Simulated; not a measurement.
**C₄H₁₄GaN₃: a spread of methods and bases**

Aim: run C₄H₁₄GaN₃ under a spread of inputs, and see what each costs and gives.

Method: the settings change from run to run; program: unnamed code, Gaussian basis.

### Step 1. The molecule

The geometry comes from an earlier relaxation with PBE0-D4 in a triple-zeta def2 set; it is a stationary point, not always the lowest conformer.

22 atoms, charge 0, spin multiplicity 1.

Atoms are counted from 1 here; the program's logs count them from 0.

Bond lengths: C1–N2 1.436 Å, C1–H9 1.102 Å, C1–H10 1.101 Å, C1–H11 1.092 Å, N2–C3 1.438 Å, N2–Ga4 1.823 Å, C3–H12 1.101 Å, C3–H13 1.092 Å, C3–H14 1.102 Å, Ga4–N5 1.826 Å, Ga4–N6 1.824 Å, N5–H15 1.006 Å, N5–H16 1.006 Å, N6–C7 1.437 Å, N6–C8 1.437 Å, C7–H17 1.101 Å, C7–H18 1.093 Å, C7–H19 1.101 Å and more. Angles: N2–C1–H9 112.1°, N2–C1–H10 111.5°, N2–C1–H11 111.2°, H9–C1–H10 106.8°, H9–C1–H11 107.8°, H10–C1–H11 107.2°, C1–N2–C3 113.1°, C1–N2–Ga4 124.9°, C3–N2–Ga4 121.9°, N2–C3–H12 111.6°, N2–C3–H13 110.9°, N2–C3–H14 112.0°, H12–C3–H13 107.3°, H12–C3–H14 106.9°, H13–C3–H14 107.9°, N2–Ga4–N5 118.1°, N2–Ga4–N6 121.8°, N5–Ga4–N6 120.0° and more.

### Step 2. SPW92/aug-pcseg-2

This run has atoms shaken by 0.03 Å, high accuracy.

Input file in.yaml:

```yaml
crystal:
  periodic: [false, false, false]
  atoms:
    - {symbol: C, position_ang: [1.850585, -1.247188, -1.032869]}
    - {symbol: N, position_ang: [0.894815, -0.109916, -1.303006]}
    - {symbol: C, position_ang: [1.287784, 0.528959, -2.583754]}
    - {symbol: Ga, position_ang: [-0.537052, 0.420738, -0.288972]}
    - {symbol: N, position_ang: [-1.780658, 1.445723, -1.128721]}
    - {symbol: N, position_ang: [-0.743341, -0.033099, 1.461742]}
    - {symbol: C, position_ang: [-2.010563, 0.047764, 2.094565]}
    - {symbol: C, position_ang: [0.368880, -0.317433, 2.301069]}
    - {symbol: H, position_ang: [2.860789, -0.847335, -0.794205]}
    - {symbol: H, position_ang: [1.764553, -1.914714, -1.738266]}
    - {symbol: H, position_ang: [1.451152, -1.739139, -0.073373]}
    - {symbol: H, position_ang: [2.273590, 0.907730, -2.510263]}
    - {symbol: H, position_ang: [0.572558, 1.362678, -2.759768]}
    - {symbol: H, position_ang: [1.147521, -0.222170, -3.354098]}
    - {symbol: H, position_ang: [-2.602879, 1.793465, -0.682936]}
    - {symbol: H, position_ang: [-1.951421, 1.340065, -2.148066]}
    - {symbol: H, position_ang: [-1.954258, 0.810185, 2.968232]}
    - {symbol: H, position_ang: [-2.789572, 0.335302, 1.378784]}
    - {symbol: H, position_ang: [-2.255742, -0.937205, 2.617521]}
    - {symbol: H, position_ang: [0.481819, 0.301045, 3.133878]}
    - {symbol: H, position_ang: [1.385965, -0.334321, 1.797834]}
    - {symbol: H, position_ang: [0.240335, -1.421553, 2.731232]}
basis:
  gaussian: {orbitals: aug-pcseg-2}
hamiltonian: {xc: {name: SPW92}}
accuracy: high
```

The run is started by

```bash
dft run in.yaml --threads 4 --pin off --events-out ev --progress --plain --max-ram 66560MiB --backend cuda --devices 0, --max-vram 37GiB
```

Output:

```text
Functional definition: SPW92
  name "SPW92"
  cite "Dirac, Proc. Camb. Phil. Soc. 26, 376 (1930) doi:10.1017/S0305004100016108"
  cite "Slater, Phys. Rev. 81, 385 (1951) doi:10.1103/PhysRev.81.385"
  cite "Perdew & Wang, Phys. Rev. B 45, 13244 (1992) doi:10.1103/PhysRevB.45.13244"
  exchange = slater_x
  correlation = pw_c
10274 factors; integrals over basis functions are off by at most 5.8e-9 eV
mean field evaluation 1: about -61022.2753 eV, gradient 1.5e2 eV
mean field evaluation 2: about -60764.2915 eV, gradient 3.1e2 eV
mean field evaluation 4: about -61065.1785 eV, gradient 4.6e1 eV
mean field evaluation 8: about -61069.2244 eV, gradient 1.1e0 eV
mean field evaluation 16: about -61069.2276 eV, gradient 6.6e-4 eV
mean field -61069.22762949 eV, -2244.2527211745 hartree, gradient 4.5e-8 eV, S^2 0.000000; 0 other end points of the search recorded, 0 dependent functions left out
reference -61069.22763808 eV, -2244.2527214902 hartree; 45, 45 occupied and 658, 658 virtual orbitals, 10274 factors
Total energy: -61069.22763808 eV, -2244.2527214902 hartree
```

Wall time 21 s (1 × H100 (card shared with other runs) with 4 threads of AMD EPYC 7R13, shared host); peak host memory 2.7 GiB.

### Step 3. BLYP/cc-pVTZ

Options: atoms shaken by 0.08 Å, finite nuclei, D4 dispersion, relativity set to none.

Input file in.yaml:

```yaml
crystal:
  periodic: [false, false, false]
  atoms:
    - {symbol: C, position_ang: [1.755952, -1.299793, -0.915216]}
    - {symbol: N, position_ang: [1.027101, -0.046688, -1.207047]}
    - {symbol: C, position_ang: [1.309140, 0.487827, -2.526333]}
    - {symbol: Ga, position_ang: [-0.416779, 0.297287, -0.403709]}
    - {symbol: N, position_ang: [-1.805405, 1.366131, -1.039863]}
    - {symbol: N, position_ang: [-0.648812, -0.032286, 1.393384]}
    - {symbol: C, position_ang: [-1.932528, 0.018249, 2.161557]}
    - {symbol: C, position_ang: [0.394265, -0.407151, 2.287018]}
    - {symbol: H, position_ang: [2.844226, -0.906900, -0.801297]}
    - {symbol: H, position_ang: [1.822067, -1.948008, -1.819920]}
    - {symbol: H, position_ang: [1.434870, -1.740790, -0.053286]}
    - {symbol: H, position_ang: [2.217236, 0.942309, -2.413638]}
    - {symbol: H, position_ang: [0.595347, 1.345516, -2.573837]}
    - {symbol: H, position_ang: [1.367075, -0.084477, -3.401156]}
    - {symbol: H, position_ang: [-2.575019, 1.741846, -0.686696]}
    - {symbol: H, position_ang: [-2.001976, 1.257821, -2.194819]}
    - {symbol: H, position_ang: [-2.039149, 0.841467, 2.956278]}
    - {symbol: H, position_ang: [-2.707771, 0.276916, 1.352465]}
    - {symbol: H, position_ang: [-2.371391, -0.755688, 2.457985]}
    - {symbol: H, position_ang: [0.472471, 0.186481, 3.240211]}
    - {symbol: H, position_ang: [1.351487, -0.250746, 1.848132]}
    - {symbol: H, position_ang: [0.335013, -1.433755, 2.660738]}
basis:
  gaussian: {orbitals: cc-pVTZ, nuclear_model: gaussian}
hamiltonian: {xc: {name: BLYP}, dispersion: d4, pseudopotentials: {relativity: none}}
```

The command is unchanged.

Output:

```text
Functional definition: BLYP
  name "BLYP"
  cite "Becke, Phys. Rev. A 38, 3098 (1988) doi:10.1103/PhysRevA.38.3098"
  cite "Lee, Yang & Parr, Phys. Rev. B 37, 785 (1988) doi:10.1103/PhysRevB.37.785"
  parameter beta = 0.0042
  parameter a = 0.04918
  parameter b = 0.132
  parameter c = 0.2533
  parameter d = 0.349
  exchange = b88_x(beta = beta)
  correlation = lyp_c(a = a, b = b, c = c, d = d)
2384 factors; their error is unknown
mean field evaluation 1: about -61183.0890 eV, gradient 1.4e2 eV
mean field evaluation 2: about -61030.0672 eV, gradient 2.6e2 eV
mean field evaluation 4: about -61221.9924 eV, gradient 3.2e1 eV
mean field evaluation 8: about -61224.0567 eV, gradient 4.0e-1 eV
mean field evaluation 16: about -61223.9941 eV, gradient 2.0e-3 eV
mean field -61223.99413302 eV, -2249.9402852746 hartree, gradient 3.0e-5 eV, S^2 0.000000; 0 other end points of the search recorded, 0 dependent functions left out
reference -61223.99465596 eV, -2249.9403044925 hartree; 45, 45 occupied and 404, 404 virtual orbitals, 2384 factors
Total energy: -61225.19649074 eV, -2249.9844711059 hartree
```

Wall time 3.5 s (1 × H100 (card shared with other runs) with 4 threads of AMD EPYC 7R13, shared host); peak host memory 0.91 GiB.

### Step 4. B3LYP/x2c-TZVPPall

Set apart from the defaults: atoms shaken by 0.08 Å, density fitting with cc-pVTZ-jkfit, a grid of angular degree 11, D3(BJ) dispersion.

Input file in.yaml:

```yaml
crystal:
  periodic: [false, false, false]
  atoms:
    - {symbol: C, position_ang: [1.877866, -1.051699, -0.936126]}
    - {symbol: N, position_ang: [0.940893, -0.095000, -1.409947]}
    - {symbol: C, position_ang: [1.248484, 0.477027, -2.556798]}
    - {symbol: Ga, position_ang: [-0.531738, 0.333317, -0.203416]}
    - {symbol: N, position_ang: [-1.793703, 1.513915, -1.250986]}
    - {symbol: N, position_ang: [-0.695954, -0.029917, 1.455071]}
    - {symbol: C, position_ang: [-1.929043, -0.024907, 2.235719]}
    - {symbol: C, position_ang: [0.340184, -0.448966, 2.353933]}
    - {symbol: H, position_ang: [2.707609, -0.842571, -0.902534]}
    - {symbol: H, position_ang: [1.744492, -2.035105, -1.807211]}
    - {symbol: H, position_ang: [1.416838, -1.604773, -0.070799]}
    - {symbol: H, position_ang: [2.250769, 0.874130, -2.606548]}
    - {symbol: H, position_ang: [0.622752, 1.208372, -2.780431]}
    - {symbol: H, position_ang: [1.209654, -0.167995, -3.484422]}
    - {symbol: H, position_ang: [-2.642794, 1.707791, -0.622927]}
    - {symbol: H, position_ang: [-2.009642, 1.361168, -2.108155]}
    - {symbol: H, position_ang: [-1.966667, 0.889242, 2.820932]}
    - {symbol: H, position_ang: [-2.925801, 0.318971, 1.508756]}
    - {symbol: H, position_ang: [-2.154143, -0.992101, 2.491026]}
    - {symbol: H, position_ang: [0.431956, 0.290999, 3.190867]}
    - {symbol: H, position_ang: [1.235737, -0.335660, 1.901137]}
    - {symbol: H, position_ang: [0.237282, -1.289546, 2.679946]}
basis:
  gaussian: {orbitals: x2c-TZVPPall, fitting: {mean_field: cc-pVTZ-jkfit}, final_grid: {core_spheres: 5, valence_spheres: 4, degree: 11}}
hamiltonian: {xc: {name: B3LYP}, dispersion: d3bj}
output: {forces: true}
```

The command is unchanged.

Output:

```text
Functional definition: B3LYP
  name "B3LYP"
  cite "Stephens, Devlin, Chabalowski & Frisch, J. Phys. Chem. 98, 11623 (1994) doi:10.1021/j100096a001"
  cite "Becke, Phys. Rev. A 38, 3098 (1988) doi:10.1103/PhysRevA.38.3098"
  cite "Lee, Yang & Parr, Phys. Rev. B 37, 785 (1988) doi:10.1103/PhysRevB.37.785"
  cite "Vosko, Wilk & Nusair, Can. J. Phys. 58, 1200 (1980) doi:10.1139/p80-159"
  parameter a0 = 0.2
  parameter ax = 0.72
  parameter ac = 0.81
  exchange = (1 - a0 - ax)*slater_x + ax*b88_x + a0*exact_x
  correlation = (1 - ac)*vwn_rpa_c + ac*lyp_c
1180 factors; integrals over basis functions are off by at most 6.9e-1 eV
mean field evaluation 1: about -61712.8683 eV, gradient 1.3e2 eV
mean field evaluation 2: about -61647.1692 eV, gradient 2.1e2 eV
mean field evaluation 4: about -61745.6318 eV, gradient 1.8e1 eV
mean field evaluation 8: about -61746.2725 eV, gradient 3.0e-1 eV
mean field evaluation 16: about -61746.2801 eV, gradient 4.4e-3 eV
mean field -61746.28007648 eV, -2269.1339396786 hartree, gradient 2.5e-5 eV, S^2 0.000000; 0 other end points of the search recorded, 0 dependent functions left out
the calculation of the forces begins
reference -61746.28032797 eV, -2269.1339489209 hartree; 45, 45 occupied and 416, 416 virtual orbitals, 1180 factors
Total energy: -61747.16525979 eV, -2269.1664695656 hartree
Relativity: scalar
Atom 0 at     1.877866    -1.051699    -0.936126 Å, force   -17.254489    -8.332980    -2.527849 eV/Å
Atom 1 at     0.940893    -0.095000    -1.409947 Å, force    -2.300823    -1.195089     6.120330 eV/Å
Atom 2 at     1.248484     0.477027    -2.556798 Å, force     2.873223    -1.149255    -3.968005 eV/Å
Atom 3 at    -0.531738     0.333317    -0.203416 Å, force     0.056779     1.909304    -6.167461 eV/Å
Atom 4 at    -1.793703     1.513915    -1.250986 Å, force     1.605635     0.514000    10.309207 eV/Å
Atom 5 at    -0.695954    -0.029917     1.455071 Å, force    -1.090095    -0.800313     2.998196 eV/Å
Atom 6 at    -1.929043    -0.024907     2.235719 Å, force    -2.606418     3.947629    -4.871402 eV/Å
Atom 7 at     0.340184    -0.448966     2.353933 Å, force     0.021741    10.310983    -1.916258 eV/Å
Atom 8 at     2.707609    -0.842571    -0.902534 Å, force    15.328900     4.066599     0.780574 eV/Å
Atom 9 at     1.744492    -2.035105    -1.807211 Å, force     1.012710     2.021545     1.982702 eV/Å
Atom 10 at     1.416838    -1.604773    -0.070799 Å, force     1.126253     0.875588    -0.354965 eV/Å
Atom 11 at     2.250769     0.874130    -2.606548 Å, force     0.833678     0.501189     0.044307 eV/Å
Atom 12 at     0.622752     1.208372    -2.780431 Å, force    -2.801117     3.657491    -0.978755 eV/Å
Atom 13 at     1.209654    -0.167995    -3.484422 Å, force    -0.004161    -0.293975     0.570385 eV/Å
Atom 14 at    -2.642794     1.707791    -0.622927 Å, force     1.562941    -0.296524    -1.742459 eV/Å
Atom 15 at    -2.009642     1.361168    -2.108155 Å, force    -1.834614    -1.541288    -6.894506 eV/Å
Atom 16 at    -1.966667     0.889242     2.820932 Å, force     0.173388    -0.746523     1.352806 eV/Å
Atom 17 at    -2.925801     0.318971     1.508756 Å, force     2.501006    -1.198623     1.389840 eV/Å
Atom 18 at    -2.154143    -0.992101     2.491026 Å, force    -0.586397    -1.873162     1.806513 eV/Å
Atom 19 at     0.431956     0.290999     3.190867 Å, force    -0.220487    -0.589837    -0.151603 eV/Å
Atom 20 at     1.235737    -0.335660     1.901137 Å, force     3.054396    -0.124690    -1.598548 eV/Å
Atom 21 at     0.237282    -1.289546     2.679946 Å, force    -1.452050    -9.662071     3.816950 eV/Å
Dipole moment:    -0.142268    -0.176959     0.550909 e Å
```

Wall time 7 s (1 × H100 (card shared with other runs) with 4 threads of AMD EPYC 7R13, shared host); peak host memory 0.89 GiB.

Largest force 19.327 eV/Å, dipole 2.86 D.

### Step 5. SVWN5/def2-mTZVPP

Input file in.yaml:

```yaml
crystal:
  periodic: [false, false, false]
  atoms:
    - {symbol: C, position_ang: [1.773334, -1.220565, -0.970865]}
    - {symbol: N, position_ang: [0.911342, -0.120893, -1.304305]}
    - {symbol: C, position_ang: [1.257901, 0.511630, -2.548354]}
    - {symbol: Ga, position_ang: [-0.541008, 0.397519, -0.331236]}
    - {symbol: N, position_ang: [-1.791850, 1.450468, -1.144738]}
    - {symbol: N, position_ang: [-0.713729, -0.024625, 1.434797]}
    - {symbol: C, position_ang: [-1.973368, 0.043939, 2.123426]}
    - {symbol: C, position_ang: [0.378835, -0.383733, 2.296512]}
    - {symbol: H, position_ang: [2.814560, -0.897721, -0.811702]}
    - {symbol: H, position_ang: [1.792516, -1.975339, -1.772635]}
    - {symbol: H, position_ang: [1.437865, -1.723704, -0.062146]}
    - {symbol: H, position_ang: [2.287701, 0.901135, -2.531995]}
    - {symbol: H, position_ang: [0.595211, 1.354979, -2.755410]}
    - {symbol: H, position_ang: [1.192949, -0.185790, -3.398578]}
    - {symbol: H, position_ang: [-2.611210, 1.756434, -0.647508]}
    - {symbol: H, position_ang: [-1.990993, 1.345889, -2.125595]}
    - {symbol: H, position_ang: [-1.963813, 0.796245, 2.927830]}
    - {symbol: H, position_ang: [-2.782460, 0.303237, 1.436323]}
    - {symbol: H, position_ang: [-2.236702, -0.919055, 2.588091]}
    - {symbol: H, position_ang: [0.461953, 0.307647, 3.149627]}
    - {symbol: H, position_ang: [1.329636, -0.351906, 1.761622]}
    - {symbol: H, position_ang: [0.261830, -1.395789, 2.715538]}
basis:
  gaussian: {orbitals: def2-mTZVPP}
hamiltonian: {xc: {name: SVWN5}}
```

The run is started by

```bash
dft run in.yaml --threads 4 --pin off --events-out ev --progress --plain --max-ram 66560MiB --backend cpu
```

Output:

```text
Functional definition: SVWN5
  name "SVWN5"
  cite "Dirac, Proc. Camb. Phil. Soc. 26, 376 (1930) doi:10.1017/S0305004100016108"
  cite "Slater, Phys. Rev. 81, 385 (1951) doi:10.1103/PhysRev.81.385"
  cite "Vosko, Wilk & Nusair, Can. J. Phys. 58, 1200 (1980) doi:10.1139/p80-159"
  exchange = slater_x
  correlation = vwn5_c
2385 factors; their error is unknown
mean field evaluation 1: about -61029.9654 eV, gradient 1.4e2 eV
mean field evaluation 2: about -60900.6870 eV, gradient 2.6e2 eV
mean field evaluation 4: about -61066.3664 eV, gradient 3.6e1 eV
mean field evaluation 8: about -61068.7856 eV, gradient 2.0e-1 eV
mean field evaluation 16: about -61068.7234 eV, gradient 1.0e-3 eV
mean field -61068.72336577 eV, -2244.2341898246 hartree, gradient 8.1e-5 eV, S^2 0.000000; 0 other end points of the search recorded, 0 dependent functions left out
reference -61068.72341124 eV, -2244.2341914955 hartree; 45, 45 occupied and 209, 209 virtual orbitals, 2385 factors
Total energy: -61068.72341124 eV, -2244.2341914955 hartree
```

Wall time 2 s (4 threads of AMD EPYC 7R13, shared host); peak memory 0.44 GiB.

### Step 6. SPW92/def2-SVPD

This run has density fitting with def2-universal-jkfit, the search for lower states set to off.

in.yaml: that of step 5 with these lines changed.

```diff
@@ -26,3 +26,5 @@
 basis:
-  gaussian: {orbitals: def2-mTZVPP}
-hamiltonian: {xc: {name: SVWN5}}
+  gaussian: {orbitals: def2-SVPD, fitting: {mean_field: def2-universal-jkfit}}
+hamiltonian: {xc: {name: SPW92}}
+scf: {lower_state_search: off}
+output: {forces: true}
```

The run is started by

```bash
dft run in.yaml --threads 4 --pin off --events-out ev --progress --plain --max-ram 66560MiB --backend cuda --devices 0, --max-vram 37GiB
```

Output:

```text
Functional definition: SPW92
  name "SPW92"
  cite "Dirac, Proc. Camb. Phil. Soc. 26, 376 (1930) doi:10.1017/S0305004100016108"
  cite "Slater, Phys. Rev. 81, 385 (1951) doi:10.1103/PhysRev.81.385"
  cite "Perdew & Wang, Phys. Rev. B 45, 13244 (1992) doi:10.1103/PhysRevB.45.13244"
  exchange = slater_x
  correlation = pw_c
these checks for a lower state are left out or cut short: stability, starts, cluster_reference, orbital_swaps, neighbouring_geometries, increment
1049 factors; integrals over basis functions are off by at most 2.4e-1 eV
mean field evaluation 1: about -61020.2941 eV, gradient 1.2e2 eV
mean field evaluation 2: about -60892.4835 eV, gradient 2.4e2 eV
mean field evaluation 4: about -61051.5761 eV, gradient 2.4e1 eV
mean field evaluation 8: about -61052.7632 eV, gradient 4.1e-1 eV
mean field evaluation 16: about -61052.7601 eV, gradient 2.9e-4 eV
mean field -61052.76007852 eV, -2243.6475498385 hartree, gradient 6.0e-6 eV, S^2 0.000000; 0 other end points of the search recorded, 0 dependent functions left out
the calculation of the forces begins
reference -61052.76013899 eV, -2243.6475520608 hartree; 45, 45 occupied and 245, 245 virtual orbitals, 1049 factors
Total energy: -61052.76013899 eV, -2243.6475520608 hartree
Atom 0 at     1.773334    -1.220565    -0.970865 Å, force    -0.508180     0.647560    -0.116915 eV/Å
Atom 1 at     0.911342    -0.120893    -1.304305 Å, force    -0.013655     0.010151    -0.010750 eV/Å
Atom 2 at     1.257901     0.511630    -2.548354 Å, force    -0.254967    -0.337129     0.711253 eV/Å
Atom 3 at    -0.541008     0.397519    -0.331236 Å, force     0.047921     0.011684     0.017144 eV/Å
Atom 4 at    -1.791850     1.450468    -1.144738 Å, force     0.817215    -0.398703     0.444237 eV/Å
Atom 5 at    -0.713729    -0.024625     1.434797 Å, force    -0.001237     0.017884     0.007584 eV/Å
Atom 6 at    -1.973368     0.043939     2.123426 Å, force     0.701708    -0.013460    -0.449333 eV/Å
Atom 7 at     0.378835    -0.383733     2.296512 Å, force    -0.600055     0.166920    -0.556132 eV/Å
Atom 8 at     2.814560    -0.897721    -0.811702 Å, force     0.524431     0.180057     0.060513 eV/Å
Atom 9 at     1.792516    -1.975339    -1.772635 Å, force     0.002665    -0.369105    -0.412122 eV/Å
Atom 10 at     1.437865    -1.723704    -0.062146 Å, force    -0.190580    -0.260452     0.508202 eV/Å
Atom 11 at     2.287701     0.901135    -2.531995 Å, force     0.528455     0.183636     0.022061 eV/Å
Atom 12 at     0.595211     1.354979    -2.755410 Å, force    -0.366246     0.449878    -0.097344 eV/Å
Atom 13 at     1.192949    -0.185790    -3.398578 Å, force    -0.024517    -0.371373    -0.415048 eV/Å
Atom 14 at    -2.611210     1.756434    -0.647508 Å, force    -0.530889     0.256122     0.390159 eV/Å
Atom 15 at    -1.990993     1.345889    -2.125595 Å, force    -0.083295    -0.054501    -0.712132 eV/Å
Atom 16 at    -1.963813     0.796245     2.927830 Å, force     0.030046     0.377025     0.415703 eV/Å
Atom 17 at    -2.782460     0.303237     1.436323 Å, force    -0.425506     0.139711    -0.373071 eV/Å
Atom 18 at    -2.236702    -0.919055     2.588091 Å, force    -0.116260    -0.493489     0.238154 eV/Å
Atom 19 at     0.461953     0.307647     3.149627 Å, force     0.027764     0.354887     0.425107 eV/Å
Atom 20 at     1.329636    -0.351906     1.761622 Å, force     0.518461     0.010485    -0.313332 eV/Å
Atom 21 at     0.261830    -1.395789     2.715538 Å, force    -0.083280    -0.507788     0.216066 eV/Å
Dipole moment:    -0.101491    -0.075125    -0.017320 e Å
Checks for a lower state left out: stability, starts, cluster_reference, orbital_swaps, neighbouring_geometries, increment
```

It took 2.3 s on 1 × H100 (card shared with other runs) with 4 threads of AMD EPYC 7R13, shared host; peak host memory 0.76 GiB.

Largest force 1.012 eV/Å, dipole 0.61 D.

(Part 1 of 2 ends here.)
